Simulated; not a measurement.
Program: an electronic-structure code.

The input (input.yaml):

```yaml
crystal:
  lattice:
    - [5.352667, 0.0, 0.0]
    - [0.0, 8.585071, 0.0]
    - [-4.482738, 0.0, 7.838504]
  atoms:
    - { symbol: Mg, position: [-0.01618109, -0.00628713, -0.00463316] }
    - { symbol: Mg, position: [-0.07119069, 0.50639286, 0.48335714] }
    - { symbol: Zn, position: [0.09202613, 0.37796863, 0.14219754] }
    - { symbol: Zn, position: [0.97711858, 0.6376445, 0.87269948] }
    - { symbol: Zn, position: [0.97381228, 0.8667633, 0.39304288] }
    - { symbol: Zn, position: [0.01309073, 0.14041937, 0.60526111] }
    - { symbol: As, position: [0.34348458, 0.70407093, 0.31069368] }
    - { symbol: As, position: [0.65431699, 0.28891043, 0.72068335] }
    - { symbol: As, position: [0.63573965, 0.19188891, 0.1946023] }
    - { symbol: As, position: [0.33214411, 0.79969117, 0.79274697] }
    - { symbol: O, position: [0.21321647, 0.62951047, 0.43212929] }
    - { symbol: O, position: [0.70184664, 0.35920183, 0.55698729] }
    - { symbol: O, position: [0.66811174, 0.1290688, 0.02688309] }
    - { symbol: O, position: [0.20417622, 0.8527976, 0.9240876] }
    - { symbol: O, position: [0.22734087, 0.59464253, 0.13077324] }
    - { symbol: O, position: [0.84718969, 0.42424287, 0.8857293] }
    - { symbol: O, position: [0.7689445, 0.05574529, 0.35683058] }
    - { symbol: O, position: [0.22095874, 0.9410948, 0.63237709] }
    - { symbol: O, position: [0.1719785, 0.87540484, 0.26163162] }
    - { symbol: O, position: [0.83297339, 0.11721521, 0.75751177] }
    - { symbol: O, position: [0.84495024, 0.36136271, 0.27507949] }
    - { symbol: O, position: [0.15321496, 0.61428707, 0.73389823] }
    - { symbol: O, position: [0.70187619, 0.70644446, 0.39546065] }
    - { symbol: O, position: [0.29693338, 0.28620002, 0.64823789] }
    - { symbol: O, position: [0.28913261, 0.20650791, 0.13219352] }
    - { symbol: O, position: [0.67174096, 0.77280342, 0.85714639] }
basis:
  ecutwfc: 420.0
kpoints:
  mp_grid: { grid: [2, 1, 2] }
hamiltonian:
  xc: pbesol
scf:
  occupations: { method: fermi_dirac, width: 0.05 }
  lower_state_search: "off"
  max_iter: 100
md:
  timestep: 1
  n_steps: 25
  ensemble: nvt_langevin
  initial_velocities: maxwell_boltzmann
  seed: 203748
```

Command:

```bash
$ dft run input.yaml --threads 2 --pin off --max-ram 5120MiB --backend cpu --events-out ev --progress --plain --runs-dir out
```

What happens when this is run?

The program refused the input.

```
Error: invalid value for `md.temperature`: is required — the nvt_* ensembles, npt_langevin and the maxwell_boltzmann velocity draw need a target temperature in K
```

Timing: the PBEsol dynamics run behind this (26 atoms in its input) lasted 0.03 s of wall time on 2 threads of AMD EPYC 9R14 (Zen 4). The host was shared, and the program was a development build.
